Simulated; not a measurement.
# Cu3Au: LAPW beside PAW

Aim: solve Cu3Au at one geometry with all-electron LAPW, PAW on the default files and all-electron PAW on datasets made for the crystal, and see where they agree.

Computed with an electronic-structure code (DFT PBE, scalar-relativistic, unless a step's input says otherwise).

2 further runs of the same task are left out: 1 for a known fault of the program, 1 that didn't finish.

## (1) The starting structure

Symmetry: Pm-3m, No. 221, cubic system. The conventional cell has a = 3.740 Å, b = 3.740 Å, c = 3.740 Å, α = 90.00°, β = 90.00°, γ = 90.00°. Around Cu (site symmetry 4/mmm) lie 8 Cu at 2.64 Å and 4 Au at 2.64 Å. Au (site symmetry m-3m) is surrounded by 12 Cu at 2.64 Å.

Structure file:

```cif
data_structure
_symmetry_space_group_name_H-M 'Pm-3m'
_symmetry_Int_Tables_number 221
_cell_length_a 3.7400
_cell_length_b 3.7400
_cell_length_c 3.7400
_cell_angle_alpha 90.000
_cell_angle_beta 90.000
_cell_angle_gamma 90.000
_cell_volume 52.31
loop_
_atom_site_label
_atom_site_type_symbol
_atom_site_symmetry_multiplicity
_atom_site_Wyckoff_symbol
_atom_site_fract_x
_atom_site_fract_y
_atom_site_fract_z
_atom_site_occupancy
Cu1 Cu 3 c 0.00000 0.50000 0.50000 1
Au1 Au 1 a 0.00000 0.00000 0.00000 1
```

The file gives the conventional cell by its symmetry; the runs use the cell typed in the input.

The geometry is a database entry used as it stands. It may stem from high pressure or temperature, or be incomplete, so it serves as a test cell.

Atoms are numbered in the order of the input: Cu1, Cu2, Cu3, Au4.

## (2) All-electron LAPW

File input.yaml:

```yaml
crystal:
  lattice:
    - [3.74, 0.0, 0.0]
    - [0.0, 3.74, 0.0]
    - [0.0, 0.0, 3.74]
  atoms:
    - { symbol: Cu, position: [0.0, 0.5, 0.5] }
    - { symbol: Cu, position: [0.5, 0.0, 0.5] }
    - { symbol: Cu, position: [0.5, 0.5, 0.0] }
    - { symbol: Au, position: [0.0, 0.0, 0.0] }
kpoints:
  mp_grid: { grid: [9, 9, 9] }
  band_path:
    path:
      - [0.0, 0.0, 0.0]
      - [0.0, 0.5, 0.0]
      - [0.5, 0.5, 0.0]
      - [0.0, 0.0, 0.0]
      - [0.5, 0.5, 0.5]
      - [0.0, 0.5, 0.0]
      - [0.5, 0.5, 0.5]
      - [0.5, 0.5, 0.0]
    npoints: 14
scf:
  occupations: { method: fermi_dirac, width: 0.08 }
hamiltonian:
  xc: pbe
  pseudopotentials: { kind: all_electron, lapw: { basis_error: 0.001 } }
output:
  forces: true
  stress: true
  eigenvalues: true
  populations: true
  dos: { projected: true, de: 0.2, e_range: [-14, 8] }
```

Run with:

```
dft run input.yaml --threads 1 --pin off --max-ram 4096MiB --backend cpu --events-out ev --progress --plain --runs-dir out
```

Log:

```text
Cu: projections on atomic orbitals take those of the free atom 1s2 2s2 2p6 3s2 3p6 3d10 4s1, of charge +0.00 (hamiltonian.pseudopotentials.projection_atoms)
Au: projections on atomic orbitals take those of the free atom 1s2 2s2 2p6 3s2 3p6 3d10 4s2 4p6 4d10 4f14 5s2 5p6 5d10 6s1, of charge +0.00 (hamiltonian.pseudopotentials.projection_atoms)
LAPW: plane waves up to 8.686 Å⁻¹, error target 1.0e-3 eV per atom; small_component_spin mean_spin; Cu in spheres of 1.291 Å, 19 of its electrons in bands, Dirac shells []; Au in spheres of 1.353 Å, 43 of its electrons in bands, Dirac shells []
Engine: dft
Pseudopotentials: kind: all_electron
Pseudopotential: Cu, LAPW, valence charge 19, Koelling and Harmon's equation, gaussian nucleus
Pseudopotential: Au, LAPW, valence charge 43, Koelling and Harmon's equation, gaussian nucleus
Functional definition: PBE
  parameter kappa = 0.804
  parameter beta = 0.06672455060314922
  exchange = pbe_x(kappa = kappa, mu = beta*pi^2/3)
  correlation = pbe_c(beta = beta)
Crystal: 4 atoms, lattice volume = 52.314 Å³
Basis set: ecut = 287.46488481326554 eV, 587 PW (Γ), exchange–correlation at level 2
Bands: 60, of which v1, the nominal top of the filled ones, is band 50 counted from 1 (49 counted from 0)
Symmetry: 48 space group operations
Space group: Pm-3m (ITA 221), of the structure as read, at distance tolerance 3.7e-5 Å
k-points: 35 of 729
Non-local potential: Cu, projectors of the file, none
Non-local potential: Au, projectors of the file, none
Initial density: superposition of atomic densities (chi_scale 0.1, normalization cell, long waves kept (reshape's long-wave potential 0.00 eV rms))
Initial wavefunctions: plane waves of lowest kinetic energy (no species holds an atomic orbital)
Functional: x = pbe(κ = 0.804, μ = 0.2195149727645171), c = pbe(β = 0.06672455060314922)
iter 1 solved again at ethr=4.33e-4 eV; its pass at ethr=1.00e-1 eV (dr2=4.33e-1 eV) is discarded
SCF iter   1: F=—  HF=-652330.477899 eV  |F-HF|=—  |Δ(HF+E_count)|=         —  Δρ=3.99e-2  dr2=4.34e-1  ethr=4.33e-4  ⟨swp⟩=2.2  Hψ=13849  notcnv=0
preconditioner: auto → Kerker (q_TF=auto, 3.039 Å⁻¹)  [metal: Δε(μ)=0.077 eV  Ē_g=11.064 eV  σ=0.080 eV  W_gap=0.23  n_scr=26 (ndim 8)  ℏωp=34.1 eV  f_vac=0.000  D(μ)=1.52/eV (n_scr^D=6)]
SCF iter   2: F=—  HF=-652332.207528 eV  |F-HF|=—  |Δ(HF+E_count)|=    1.73e0  Δρ=2.93e-2  dr2=7.39e-1  ethr=4.33e-4  ⟨swp⟩=3.0  Hψ=7179  notcnv=0
SCF iter   3: F=—  HF=-652328.035415 eV  |F-HF|=—  |Δ(HF+E_count)|=    4.17e0  Δρ=9.72e-3  dr2=6.92e-2  ethr=4.33e-4  ⟨swp⟩=3.0  Hψ=6427  notcnv=0
SCF iter   4: F=—  HF=-652327.933502 eV  |F-HF|=—  |Δ(HF+E_count)|=   1.02e-1  Δρ=7.80e-3  dr2=2.78e-2  ethr=6.92e-5  ⟨swp⟩=2.0  Hψ=6089  notcnv=0
SCF iter   5: F=—  HF=-652327.922435 eV  |F-HF|=—  |Δ(HF+E_count)|=   1.11e-2  Δρ=3.32e-3  dr2=7.85e-3  ethr=2.78e-5  ⟨swp⟩=2.0  Hψ=6096  notcnv=0
SCF iter   6: F=—  HF=-652327.922728 eV  |F-HF|=—  |Δ(HF+E_count)|=   2.93e-4  Δρ=1.64e-3  dr2=2.35e-3  ethr=7.85e-6  ⟨swp⟩=2.0  Hψ=6091  notcnv=0
iter 7 solved again at ethr=4.52e-8 eV; its pass at ethr=2.35e-6 eV (dr2=4.52e-5 eV) is discarded
SCF iter   7: F=—  HF=-652327.922781 eV  |F-HF|=—  |Δ(HF+E_count)|=   5.31e-5  Δρ=3.04e-4  dr2=4.51e-5  ethr=4.52e-8  ⟨swp⟩=2.0  Hψ=10374  notcnv=0
SCF iter   8: F=—  HF=-652327.922686 eV  |F-HF|=—  |Δ(HF+E_count)|=   9.50e-5  Δρ=2.45e-4  dr2=5.81e-5  ethr=4.51e-8  ⟨swp⟩=3.0  Hψ=6321  notcnv=0
SCF iter   9: F=—  HF=-652327.922663 eV  |F-HF|=—  |Δ(HF+E_count)|=   2.31e-5  Δρ=1.52e-4  dr2=2.48e-5  ethr=4.51e-8  ⟨swp⟩=2.0  Hψ=6090  notcnv=0
SCF iter  10: F=—  HF=-652327.922651 eV  |F-HF|=—  |Δ(HF+E_count)|=   1.13e-5  Δρ=4.77e-5  dr2=1.43e-6  ethr=2.48e-8  ⟨swp⟩=2.0  Hψ=6090  notcnv=0
SCF iter  11: F=—  HF=-652327.922649 eV  |F-HF|=—  |Δ(HF+E_count)|=   2.59e-6  Δρ=2.03e-5  dr2=2.32e-7  ethr=1.43e-9  ⟨swp⟩=2.0  Hψ=6090  notcnv=0
SCF iter  12: F=-652327.922648 eV  HF=-652327.922648 eV  |F-HF|=5.39e-8  |Δ(HF+E_count)|=   3.73e-7  Δρ=5.85e-6  dr2=1.70e-8  ethr=2.32e-10  ⟨swp⟩=2.0  Hψ=6090  notcnv=0
SCF 1 converged in 12 iterations: F = -652327.922648 eV  dr2 = 1.70e-8
NSCF: frozen V_eff on 99 k-points
SCF converged after 12 iterations
Free energy (F): -652327.922648 eV
Harris-Foulkes:  -652327.922648 eV  (|F-HF|=5.39e-8)
Internal energy: -652327.903741 eV  (E = F + TS)
E sigma→0 (E₀):  -652327.913195 eV
Entropy (-TS):   -0.018908 eV (-4.727 meV/atom)
Fermi energy:    19.600227 eV
--- Per-component energies (eV) ---
  E_band       = -5019.398589
  E_kinetic    = 726950.456531
  E_xc         = -15437.874533
  E_electrostatic = -1363840.485738  (all electrons and nuclei)
  E_smearing   = -0.018908  (= −TS)
  E_closure    = 0.000000  (closes the sum)
  E_atoms      = -652313.260650  (free atoms, spherical and without spin; not in F)
  Σ components = -652327.922648   (vs F -652327.922648, Δ=0.00e0)
  Basis errors (estimates in eV, not in F): energy 2.2e-4 per atom: plane waves 2.0e-4 (1.0e-4 summed), levels above the bands 1.9e-70, relativity 2.1e-8, radial functions 2.3e-5, core shells 1.1e-7; eigenvalues (radial functions only) 9.5e-7; not estimated: angular momenta, meshes, grids; target (lapw.basis_error) 1.0e-3; muffin-tin radii Cu 1.291 Å, Au 1.353 Å
--- Forces (eV/Å), atoms counted from 1 ---
  atom   1  Cu     0.00000000     0.00000000     0.00000000
  atom   2  Cu    -0.00000000    -0.00000000     0.00000000
  atom   3  Cu    -0.00000000    -0.00000000    -0.00000000
  atom   4  Au    -0.00000000    -0.00000000     0.00000000
  max |Σ_I F_I| component: 9.20e-31 eV/Å
--- Stress (GPa, compression-positive) ---
        5.062241       0.000000       0.000000
        0.000000       5.062241       0.000000
        0.000000       0.000000       5.062241
  P = ⅓ Tr σ = 5.0622 GPa (50.622 kbar)
--- Band table (eV; the first three rows and the last of 35) ---
  k-point 0: bands = ["-303.7808", "-303.7808", "-303.7808", "-303.7629", "-303.7629", "-92.8408", "-92.8323", "-92.8323", "-86.4687", "-59.5335", "-59.5212", "-59.5212", "-59.5212", "-59.5111", "-59.5111", "-59.5111", "-50.2437", "-50.2437", "-50.2437", "-50.2147", "-50.2147", "-50.2147", "-50.1946", "-50.1946", "-50.1946", "-37.8857", "-37.8857", "-37.8857", "9.8532", "13.1344", "13.1344", "13.9760", "13.9760", "13.9760", "14.9923", "16.4628", "16.4628", "16.4628", "17.3348", "17.3348", "17.9338", "17.9728", "17.9728", "18.0824", "18.0824", "18.0824", "18.2281", "18.2281", "18.2281", "20.8064", "20.8064", "20.8064", "25.6245", "27.1522", "27.1522", "30.5985", "30.5985", "30.5985", "32.5556", "32.5556"]
  k-point 1: bands = ["-303.7808", "-303.7808", "-303.7808", "-303.7629", "-303.7629", "-92.8406", "-92.8325", "-92.8323", "-86.4687", "-59.5335", "-59.5212", "-59.5212", "-59.5212", "-59.5111", "-59.5111", "-59.5111", "-50.2429", "-50.2429", "-50.2423", "-50.2149", "-50.2149", "-50.2147", "-50.1961", "-50.1953", "-50.1953", "-37.8862", "-37.8857", "-37.8857", "10.0029", "13.1908", "13.2065", "14.0067", "14.0123", "14.0123", "15.0286", "16.4223", "16.4921", "16.4921", "17.2833", "17.3528", "17.8487", "17.8487", "17.8881", "17.9083", "17.9414", "18.0772", "18.0772", "18.0825", "18.2279", "19.9861", "21.2657", "21.2657", "25.9693", "27.0990", "27.9110", "30.3569", "30.4723", "30.4723", "31.7606", "32.2861"]
  k-point 2: bands = ["-303.7808", "-303.7808", "-303.7808", "-303.7629", "-303.7629", "-92.8399", "-92.8332", "-92.8323", "-86.4687", "-59.5335", "-59.5212", "-59.5212", "-59.5212", "-59.5111", "-59.5111", "-59.5111", "-50.2406", "-50.2406", "-50.2381", "-50.2156", "-50.2156", "-50.2148", "-50.2004", "-50.1969", "-50.1969", "-37.8876", "-37.8857", "-37.8857", "10.4391", "13.3416", "13.3795", "14.0894", "14.1153", "14.1153", "15.1256", "16.3148", "16.5664", "16.5664", "17.1232", "17.2826", "17.2826", "17.4042", "17.7271", "17.7356", "17.8762", "17.8762", "17.8828", "18.0828", "18.2273", "18.4819", "22.2927", "22.2927", "26.2832", "26.9534", "29.5745", "29.5745", "29.7368", "29.8725", "30.5663", "32.5300"]
  k-point 34: bands = ["-303.7808", "-303.7808", "-303.7808", "-303.7629", "-303.7629", "-92.8353", "-92.8350", "-92.8350", "-86.4686", "-59.5335", "-59.5212", "-59.5212", "-59.5212", "-59.5112", "-59.5112", "-59.5112", "-50.2566", "-50.2385", "-50.2384", "-50.2384", "-50.1987", "-50.1987", "-50.1982", "-50.1971", "-50.1971", "-37.8888", "-37.8887", "-37.8887", "13.0928", "13.1358", "13.1358", "14.2343", "15.1006", "15.1006", "16.3383", "16.4178", "16.4178", "16.6665", "16.6665", "16.7131", "17.5003", "17.5386", "17.5386", "17.9335", "17.9335", "17.9458", "17.9558", "18.0005", "18.0005", "18.9610", "18.9610", "18.9911", "22.4291", "23.8547", "23.8547", "24.3356", "37.2954", "37.2954", "37.6006", "37.8170"]
--- Löwdin populations: 4 sites ---
  site symbol       q [e]
     0     Cu     28.8243
     1     Cu     28.8243
     2     Cu     28.8243
     3     Au     78.8886
  spilling = 0.003848 (of n_electrons = 166.000000)
```

Run time: 98 s. Hardware: 1 thread of Arm Neoverse V1, shared host; peak memory 0.55 GiB.

This run gives: pressure 5.06 GPa; no gap.

Levels at the path's labelled points, in eV from the Fermi level:

| point | band 47 | band 48 | band 49 | band 50 | band 51 | band 52 | band 53 |
| --- | --- | --- | --- | --- | --- | --- | --- |
| Γ | -1.37 | -1.37 | -1.37 | 1.21 | 1.21 | 1.21 | 6.02 |
| X | -1.99 | -1.92 | -1.52 | -1.37 | 5.79 | 5.79 | 6.56 |
| M | -2.22 | -2.14 | -0.51 | -0.51 | -0.40 | 0.34 | 8.56 |
| Γ | -1.37 | -1.37 | -1.37 | 1.21 | 1.21 | 1.21 | 6.02 |
| R | -1.59 | -1.59 | -1.15 | -1.11 | -1.11 | -1.11 | 2.51 |
| X | -1.99 | -1.92 | -1.52 | -1.37 | 5.79 | 5.79 | 6.56 |
| R | -1.59 | -1.59 | -1.15 | -1.11 | -1.11 | -1.11 | 2.51 |
| M | -2.22 | -2.14 | -0.51 | -0.51 | -0.40 | 0.34 | 8.56 |

States per cell in windows of 1 eV (zero at the Fermi level; grid of 0.20 eV, so sharp peaks spill over the borders):

| from | to | total | Cu 3d | Au 5d | Cu 4s |
| --- | --- | --- | --- | --- | --- |
| -10 | -9 | 0.09 | 0.00 | 0.00 | 0.06 |
| -9 | -8 | 0.36 | 0.00 | 0.01 | 0.23 |
| -8 | -7 | 0.71 | 0.03 | 0.07 | 0.37 |
| -7 | -6 | 2.47 | 0.36 | 1.21 | 0.67 |
| -6 | -5 | 6.50 | 1.36 | 4.58 | 0.30 |
| -5 | -4 | 3.48 | 1.41 | 1.58 | 0.28 |
| -4 | -3 | 6.23 | 5.24 | 0.54 | 0.30 |
| -3 | -2 | 12.92 | 11.76 | 0.74 | 0.21 |
| -2 | -1 | 9.74 | 8.55 | 0.88 | 0.19 |
| -1 | 0 | 1.39 | 0.62 | 0.10 | 0.40 |
| 0 | 1 | 1.06 | 0.23 | 0.08 | 0.29 |
| 1 | 2 | 1.09 | 0.14 | 0.06 | 0.32 |
| 2 | 3 | 0.92 | 0.07 | 0.03 | 0.24 |
| 3 | 4 | 0.86 | 0.05 | 0.02 | 0.20 |
| 4 | 5 | 0.92 | 0.04 | 0.03 | 0.34 |

(Continued in part 2 of 2.)
